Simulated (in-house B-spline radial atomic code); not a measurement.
**La⁺: ionisation energy by several methods**

Aim: the ionisation energy of La⁺ by several methods, each as the difference of two self-consistent energies (La⁺ and the next ion, [Xe] 5d1).

The numbers are computed with in-house B-spline radial atomic code version 1 (scalar-relativistic (X2C), several functionals, spin-polarised; spherical all-electron atom at the radial basis limit), except any that are marked as measured or tabulated.

**1. Starting point**

```
element       : lanthanum (Z = 57)
charge        : +1
electrons     : 56
configuration : [Xe] 5d2
nucleus       : Fermi, rms radius 4.855 fm
```

The outer shells:

[Xe] 5d2
```
[Xe] core
5d [↑ ][↑ ][  ][  ][  ]
```

Where spins are not typed, each open shell is filled with up spins first.

**2. exchange-only LDA**

Settings, as recorded:

```ini
Z = 57
electrons = 56.0
configuration = [Xe] 5d2
hamiltonian = x2c
method = lda,
spin_polarised = True
nucleus = fermi
rms_radius = 4.855
mass_number = 139
atomic_mass = 138.906362927
speed_of_light = 137.035999084
```

**3. OLYP**

Changes to the settings of step 2:

```diff
@@ -4,3 +4,3 @@
 hamiltonian = x2c
-method = lda,
+method = optx,lyp
 spin_polarised = True
```

**4. r2SCAN**

Changes to the settings of step 3:

```diff
@@ -4,3 +4,3 @@
 hamiltonian = x2c
-method = optx,lyp
+method = r2scan
 spin_polarised = True
```

**5. AM05**

Changes to the settings of step 4:

```diff
@@ -4,3 +4,3 @@
 hamiltonian = x2c
-method = r2scan
+method = am05
 spin_polarised = True
```

Q: The tabulated ionisation energy is 11.185 ± 6e-05 eV (measured; NIST Atomic Spectra Database). What does each method give, and which comes nearest?

**Answer**, as computed:

| method | rung | total energy (hartree) | ΔSCF (eV) | −ε highest (eV) | ΔSCF less tabulated (eV) |
| --- | --- | --- | --- | --- | --- |
| exchange-only LDA | LDA | -8479.6581 | 10.418 | 6.957 (5d up) | -0.767 |
| OLYP | GGA | -8494.9907 | 11.024 | 7.380 (5d up) | -0.161 |
| AM05 | GGA | -8485.4540 | 11.160 | 7.578 (5d up) | -0.025 |
| r2SCAN | meta-GGA | -8492.3006 | 11.026 | 7.495 (5d up) | -0.159 |

What this shows: Tables give 11.185 ± 6e-05 eV (measured; NIST Atomic Spectra Database) for the ionisation energy. AM05 misses by -0.025 eV, the least, and exchange-only LDA by -0.767 eV (6.9 %), the most. Relativistic terms that these runs lack can be as large as the gaps between close methods, so the nearest may be so by luck. Spin-orbit coupling is left out. Open shells are averaged (over orientations, and over spins where the run is restricted), while tables refer to the lowest levels. For the semilocal functionals minus the highest level recovers only 67 to 68 % of their own ΔSCF value, a mark of self-interaction.

**Sources of the measured values.**

NIST Atomic Spectra Database reports: ionisation energy of La⁺ 11.185 eV.

Run times: 4 timed runs behind this took 0.31 to 0.5 s of wall time each, on one thread (processor not recorded).
